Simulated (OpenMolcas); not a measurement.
# Cm⁴⁺ among point charges: CASSCF levels and susceptibility

Aim: the splitting of the states of Cm⁴⁺ in the field of 8 point charges, its lowest levels with spin-orbit coupling and its magnetic susceptibility.

The numbers are computed with OpenMolcas 26.06 (state-averaged CASSCF, spin-orbit coupling by RASSI with atomic mean-field integrals), except any that are marked as measured or tabulated.

## (1) What is computed

```
Species                           : Cm⁴⁺ (curium, Z = 96, 92 electrons)
Basis                             : ANO-RCC-VDZP [8s7p5d3f1g], 84 functions
Scalar Hamiltonian                : DKH2, point nucleus
Inactive shells                   : 1s 2s 2p 3s 3p 3d 4s 4p 4d 4f 5s 5p 5d 6s 6p
Active space                      : 6 electrons in 7 orbitals (5f)
Some configurations of this space : 5f⁶
Orbitals                          : optimised for the highest spin of each parity, averaged over all roots
```

Outer shells as boxes (Hund's rule):

5f6
```
5f [↑ ][↑ ][↑ ][↑ ][↑ ][↑ ][  ]
```

The ion sits among 8 point charges of -0.5 e arranged as a hexagonal bipyramid (D6h), 2.49 Å from the ion, with the axial distance 2.888 Å.

The work runs as a chain of OpenMolcas steps in one folder; each step below is one input file. Labels, J, g values, rates, χT and fits are worked out afterwards by a script from the matrices that RASSI stores. The input lists half of the charges; inversion (Group=XYZ) makes the rest.

## (2) GATEWAY and SEWARD: basis and integrals

Input file a.inp:

```
&GATEWAY
Coord
1

Cm 0.0 0.0 0.0
Basis=ANO-RCC-VDZP
Group=XYZ
NoMove
AngMom=0.0 0.0 0.0
AMFI
XField
4 Angstrom 0
2.490000 0.000000 0.000000 -0.500000
1.245000 2.156403 0.000000 -0.500000
1.245000 -2.156403 0.000000 -0.500000
0.000000 0.000000 2.888400 -0.500000
&SEWARD
```

Standard output:

```text
Basis set label: CM.ANO-RCC...8S7P5D3F1G.

      Electronic valence basis set:
      ------------------
      Associated Effective Charge  96.000000 au
      Associated Actual Charge     96.000000 au
      Nuclear Model: Point charge

      Shell  nPrim  nBasis  Cartesian Spherical Contaminant
         s      26       8        X
         p      23       7        X
         d      17       5                 X
         f      13       3                 X
         g       5       1                 X
                  Relativistic Douglas-Kroll-Hess integrals:
                    - DKH order of Hamiltonian: 2
                    - DKH order of Properties : 0
                  Atomic mean-field integrals
```

## (3) Reference wave functions, septets of even parity, 7 roots

Input file a.inp:

```
&RASSCF
FileOrb=start.orb
Symmetry=1
Spin=7
nActEl=6 0 0
Inactive=21 22
Ras2=0 7
CIRoot=7 7 1
SDav=7
CIMx=300
Iter=120 100
PrWF=0.3
OrbListing=Nothing
MaxOrb=0
>>> COPY $Project.JobIph JOB001
```

start.orb holds the contracted functions of the basis, ordered by shell, or the orbitals of the step before.

Standard output:

```text
Wave function specifications:
      -----------------------------

      Number of closed shell electrons          86
      Number of electrons in active shells       6
      Max number of holes in RAS1 space          0
      Max nr of electrons in RAS3 space          0
      Number of inactive orbitals               43
      Number of active orbitals                  7
      Number of secondary orbitals              34
      Spin quantum number                      3.0
      State symmetry                             1
Orbital specifications:
      -----------------------

      Symmetry species                           1   2
                                                ag  au
      Frozen orbitals                            0   0
      Inactive orbitals                         21  22
      Active orbitals                            0   7
      RAS1 orbitals                              0   0
      RAS2 orbitals                              0   7
      RAS3 orbitals                              0   0
      Secondary orbitals                        21  13
      Deleted orbitals                           0   0
      Number of basis functions                 42  42
      Number of CSFs                             7
      Number of root(s) required                 7
      Iter CI   SX   CI       RASSCF       Energy    max ROT     max BLB   max BLB  Level Ln srch  Step   QN
          iter iter root      energy       change     param      element    value   shift minimum  type update
 Nr of preliminary CI iterations:   1
      Total energies have been shifted. Add               -31000.00 au
        1   1    6    0  -191.57026834    0.00E+00   1.04E-01*  21  22 1  4.09E-01*  0.00   0.00    SX    NO
        2   1    6    0  -191.74815190   -1.78E-01*  6.07E-02   17  30 1  1.62E-01*  0.00   0.00    SX    NO
        3   1    6    0  -191.77156649   -2.34E-02*  4.00E-02   18  31 1 -8.89E-02*  0.00   0.00    SX    NO
        4   1    6    0  -191.78156893   -1.00E-02*  2.73E-02   17  30 1  6.08E-02*  0.00   0.00    SX    NO
        5   1    6    0  -191.78549750   -3.93E-03*  1.05E-02   19  32 1 -4.15E-02*  0.00   0.59    LS   YES
        6   1    5    0  -191.78922048   -3.72E-03* -8.30E-04   26  39 2  1.90E-03*  0.00   1.06    QN   YES
        7   1    4    0  -191.78923446   -1.40E-05*  7.73E-05   22  35 2  1.17E-04*  0.00   0.99    QN   YES
        8   1    4    0  -191.78923447   -1.55E-08*  2.16E-05   25  31 2  1.77E-05   0.00   0.90    QN   YES
        9   1    3    0  -191.78923447   -1.14E-09  -1.20E-06   18  31 1 -3.68E-06   0.00   0.94    QN   YES
      Convergence after  9 iterations
       10   1    3    0  -191.78923447   -2.91E-11  -1.20E-06   18  31 1 -4.02E-07   0.00   0.94    QN   YES
      Natural orbitals and occupation numbers for root  1
      sym 2:   0.000000   1.000000   1.000000   1.000000   1.000000   1.000000   1.000000
      Natural orbitals and occupation numbers for root  2
      sym 2:  -0.000000   1.000000   1.000000   1.000000   1.000000   1.000000   1.000000
      Natural orbitals and occupation numbers for root  3
      sym 2:   1.000000  -0.000000   1.000000   1.000000   1.000000   1.000000   1.000000
::    RASSCF root number  1 Total energy: -31191.79246500
::    RASSCF root number  2 Total energy: -31191.79206958
::    RASSCF root number  3 Total energy: -31191.78868127
::    RASSCF root number  4 Total energy: -31191.78868127
::    RASSCF root number  5 Total energy: -31191.78767427
::    RASSCF root number  6 Total energy: -31191.78767427
::    RASSCF root number  7 Total energy: -31191.78739566
```

## (4) Reference wave functions, quintets of even parity, 140 roots

Input file a.inp:

```
&RASSCF
FileOrb=start.orb
Symmetry=1
Spin=5
nActEl=6 0 0
Inactive=21 22
Ras2=0 7
CIRoot=140 140 1
SDav=140
CIMx=300
Iter=120 100
PrWF=0.3
OrbListing=Nothing
MaxOrb=0
CIOnly
>>> COPY $Project.JobIph JOB002
```

Standard output:

```text
Wave function specifications:
      -----------------------------

      Number of closed shell electrons          86
      Number of electrons in active shells       6
      Max number of holes in RAS1 space          0
      Max nr of electrons in RAS3 space          0
      Number of inactive orbitals               43
      Number of active orbitals                  7
      Number of secondary orbitals              34
      Spin quantum number                      2.0
      State symmetry                             1
Orbital specifications:
      -----------------------

      Symmetry species                           1   2
                                                ag  au
      Frozen orbitals                            0   0
      Inactive orbitals                         21  22
      Active orbitals                            0   7
      RAS1 orbitals                              0   0
      RAS2 orbitals                              0   7
      RAS3 orbitals                              0   0
      Secondary orbitals                        21  13
      Deleted orbitals                           0   0
      Number of basis functions                 42  42
      Number of CSFs                           140
      Number of root(s) required               140
      Iter CI   SX   CI       RASSCF       Energy    max ROT     max BLB   max BLB  Level Ln srch  Step   QN
          iter iter root      energy       change     param      element    value   shift minimum  type update
 Nr of preliminary CI iterations:   1
        1   1    0    0-31191.61200642    0.00E+00   0.00E+00   28  41 2 -1.25E-02*  0.00   0.00    SX    NO
      Natural orbitals and occupation numbers for root  1
      sym 2:   0.743958   0.833046   0.905774   0.920735   0.902136   0.911340   0.783012
      Natural orbitals and occupation numbers for root  2
      sym 2:   0.743994   0.911464   0.903827   0.920624   0.904122   0.833033   0.782936
      Natural orbitals and occupation numbers for root  3
      sym 2:   0.922305   0.912490   0.787290   0.772633   0.805785   0.914555   0.884942
::    RASSCF root number  1 Total energy: -31191.69806036
::    RASSCF root number  2 Total energy: -31191.69806036
::    RASSCF root number  3 Total energy: -31191.69779635
::    RASSCF root number  4 Total energy: -31191.69779635
::    RASSCF root number  5 Total energy: -31191.69732632
::    RASSCF root number  6 Total energy: -31191.68732372
::    RASSCF root number  7 Total energy: -31191.68732372
::    RASSCF root number  8 Total energy: -31191.68726415
::    RASSCF root number  9 Total energy: -31191.68726415
::    RASSCF root number 10 Total energy: -31191.68717649
::    RASSCF root number 11 Total energy: -31191.68716600
::    RASSCF root number 12 Total energy: -31191.68715474
::    RASSCF root number 13 Total energy: -31191.68699491
::    RASSCF root number 14 Total energy: -31191.68688882
::    RASSCF root number 15 Total energy: -31191.68688882
::    RASSCF root number 16 Total energy: -31191.68678252
::    RASSCF root number 17 Total energy: -31191.68678252
::    RASSCF root number 18 Total energy: -31191.68672258
::    RASSCF root number 19 Total energy: -31191.68658415
::    RASSCF root number 20 Total energy: -31191.68658415
::    RASSCF root number 21 Total energy: -31191.68536069
::    RASSCF root number 22 Total energy: -31191.68536069
::    RASSCF root number 23 Total energy: -31191.68296053
::    RASSCF root number 24 Total energy: -31191.68296053
::    RASSCF root number 25 Total energy: -31191.68166570
::    RASSCF root number 26 Total energy: -31191.68155632
::    RASSCF root number 27 Total energy: -31191.68093386
::    RASSCF root number 28 Total energy: -31191.68093386
::    RASSCF root number 29 Total energy: -31191.68076918
::    RASSCF root number 30 Total energy: -31191.68076918
```

CIOnly: the orbitals of an earlier block are kept, and only the CI is solved.

## (5) CASSCF: triplets of even parity, 162 roots

Input file a.inp:

```
&RASSCF
FileOrb=start.orb
Symmetry=1
Spin=3
nActEl=6 0 0
Inactive=21 22
Ras2=0 7
CIRoot=162 162 1
SDav=588
CIMx=300
Iter=120 100
PrWF=0.3
OrbListing=Nothing
MaxOrb=0
CIOnly
>>> COPY $Project.JobIph JOB003
```

Standard output:

```text
Wave function specifications:
      -----------------------------

      Number of closed shell electrons          86
      Number of electrons in active shells       6
      Max number of holes in RAS1 space          0
      Max nr of electrons in RAS3 space          0
      Number of inactive orbitals               43
      Number of active orbitals                  7
      Number of secondary orbitals              34
      Spin quantum number                      1.0
      State symmetry                             1
Orbital specifications:
      -----------------------

      Symmetry species                           1   2
                                                ag  au
      Frozen orbitals                            0   0
      Inactive orbitals                         21  22
      Active orbitals                            0   7
      RAS1 orbitals                              0   0
      RAS2 orbitals                              0   7
      RAS3 orbitals                              0   0
      Secondary orbitals                        21  13
      Deleted orbitals                           0   0
      Number of basis functions                 42  42
      Number of CSFs                           588
      Number of root(s) required               162
      Iter CI   SX   CI       RASSCF       Energy    max ROT     max BLB   max BLB  Level Ln srch  Step   QN
          iter iter root      energy       change     param      element    value   shift minimum  type update
 Nr of preliminary CI iterations:   1
        1   1    0    0-31191.60255431    0.00E+00   0.00E+00   26  39 2 -1.46E-02*  0.00   0.00    SX    NO
      Natural orbitals and occupation numbers for root  1
      sym 2:   0.805544   0.867540   0.859791   0.879500   0.859791   0.867540   0.860293
      Natural orbitals and occupation numbers for root  2
      sym 2:   0.790630   0.870700   0.863201   0.880543   0.859060   0.869969   0.865897
      Natural orbitals and occupation numbers for root  3
      sym 2:   0.790642   0.871276   0.858620   0.880475   0.864394   0.869461   0.865132
::    RASSCF root number  1 Total energy: -31191.62147642
::    RASSCF root number  2 Total energy: -31191.62132965
::    RASSCF root number  3 Total energy: -31191.62132965
::    RASSCF root number  4 Total energy: -31191.62100808
::    RASSCF root number  5 Total energy: -31191.62098267
::    RASSCF root number  6 Total energy: -31191.62098267
::    RASSCF root number  7 Total energy: -31191.62091304
::    RASSCF root number  8 Total energy: -31191.62091304
::    RASSCF root number  9 Total energy: -31191.62085502
::    RASSCF root number 10 Total energy: -31191.62055570
::    RASSCF root number 11 Total energy: -31191.62043238
::    RASSCF root number 12 Total energy: -31191.62043238
::    RASSCF root number 13 Total energy: -31191.62016701
::    RASSCF root number 14 Total energy: -31191.62016701
::    RASSCF root number 15 Total energy: -31191.61982286
::    RASSCF root number 16 Total energy: -31191.61980811
::    RASSCF root number 17 Total energy: -31191.61938659
::    RASSCF root number 18 Total energy: -31191.61938659
::    RASSCF root number 19 Total energy: -31191.61888981
::    RASSCF root number 20 Total energy: -31191.61888981
::    RASSCF root number 21 Total energy: -31191.61835756
::    RASSCF root number 22 Total energy: -31191.61835731
::    RASSCF root number 23 Total energy: -31191.61786701
::    RASSCF root number 24 Total energy: -31191.61786701
::    RASSCF root number 25 Total energy: -31191.61754698
::    RASSCF root number 26 Total energy: -31191.61754698
::    RASSCF root number 27 Total energy: -31191.61594914
::    RASSCF root number 28 Total energy: -31191.61594914
::    RASSCF root number 29 Total energy: -31191.61594199
::    RASSCF root number 30 Total energy: -31191.61589767
```

CIOnly: the orbitals of an earlier block are kept, and only the CI is solved.

## (6) Reference wave functions, singlets of even parity, 162 roots

Input file a.inp:

```
&RASSCF
FileOrb=start.orb
Symmetry=1
Spin=1
nActEl=6 0 0
Inactive=21 22
Ras2=0 7
CIRoot=162 162 1
SDav=490
CIMx=300
Iter=120 100
PrWF=0.3
OrbListing=Nothing
MaxOrb=0
CIOnly
>>> COPY $Project.JobIph JOB004
```

Standard output:

```text
Wave function specifications:
      -----------------------------

      Number of closed shell electrons          86
      Number of electrons in active shells       6
      Max number of holes in RAS1 space          0
      Max nr of electrons in RAS3 space          0
      Number of inactive orbitals               43
      Number of active orbitals                  7
      Number of secondary orbitals              34
      Spin quantum number                      0.0
      State symmetry                             1
Orbital specifications:
      -----------------------

      Symmetry species                           1   2
                                                ag  au
      Frozen orbitals                            0   0
      Inactive orbitals                         21  22
      Active orbitals                            0   7
      RAS1 orbitals                              0   0
      RAS2 orbitals                              0   7
      RAS3 orbitals                              0   0
      Secondary orbitals                        21  13
      Deleted orbitals                           0   0
      Number of basis functions                 42  42
      Number of CSFs                           490
      Number of root(s) required               162
      Iter CI   SX   CI       RASSCF       Energy    max ROT     max BLB   max BLB  Level Ln srch  Step   QN
          iter iter root      energy       change     param      element    value   shift minimum  type update
 Nr of preliminary CI iterations:   1
        1   1    0    0-31191.56022078    0.00E+00   0.00E+00   26  39 2 -1.73E-02*  0.00   0.00    SX    NO
      Natural orbitals and occupation numbers for root  1
      sym 2:   0.474393   1.086371   0.744125   1.101282   0.744126   1.086372   0.763330
      Natural orbitals and occupation numbers for root  2
      sym 2:   0.388274   1.041074   0.565418   1.009340   0.984169   1.147774   0.863950
      Natural orbitals and occupation numbers for root  3
      sym 2:   0.334198   1.088045   0.991967   1.125050   0.760176   0.985093   0.715471
::    RASSCF root number  1 Total energy: -31191.58808609
::    RASSCF root number  2 Total energy: -31191.58804328
::    RASSCF root number  3 Total energy: -31191.58804328
::    RASSCF root number  4 Total energy: -31191.58792691
::    RASSCF root number  5 Total energy: -31191.58792691
::    RASSCF root number  6 Total energy: -31191.58782802
::    RASSCF root number  7 Total energy: -31191.58744501
::    RASSCF root number  8 Total energy: -31191.58727280
::    RASSCF root number  9 Total energy: -31191.58727280
::    RASSCF root number 10 Total energy: -31191.58722220
::    RASSCF root number 11 Total energy: -31191.58693941
::    RASSCF root number 12 Total energy: -31191.58693941
::    RASSCF root number 13 Total energy: -31191.58655603
::    RASSCF root number 14 Total energy: -31191.58653446
::    RASSCF root number 15 Total energy: -31191.58612169
::    RASSCF root number 16 Total energy: -31191.58612169
::    RASSCF root number 17 Total energy: -31191.58569366
::    RASSCF root number 18 Total energy: -31191.58569366
::    RASSCF root number 19 Total energy: -31191.58528445
::    RASSCF root number 20 Total energy: -31191.58528376
::    RASSCF root number 21 Total energy: -31191.58490764
::    RASSCF root number 22 Total energy: -31191.58490764
::    RASSCF root number 23 Total energy: -31191.58455757
::    RASSCF root number 24 Total energy: -31191.58455757
::    RASSCF root number 25 Total energy: -31191.58419789
::    RASSCF root number 26 Total energy: -31191.58419788
::    RASSCF root number 27 Total energy: -31191.58105590
::    RASSCF root number 28 Total energy: -31191.58104553
::    RASSCF root number 29 Total energy: -31191.58104553
::    RASSCF root number 30 Total energy: -31191.58102015
```

CIOnly: the orbitals of an earlier block are kept, and only the CI is solved.

(Continued in part 2 of 2.)

Timing: the OpenMolcas run behind this took 1.9 min (wall time) on one thread (processor not recorded).
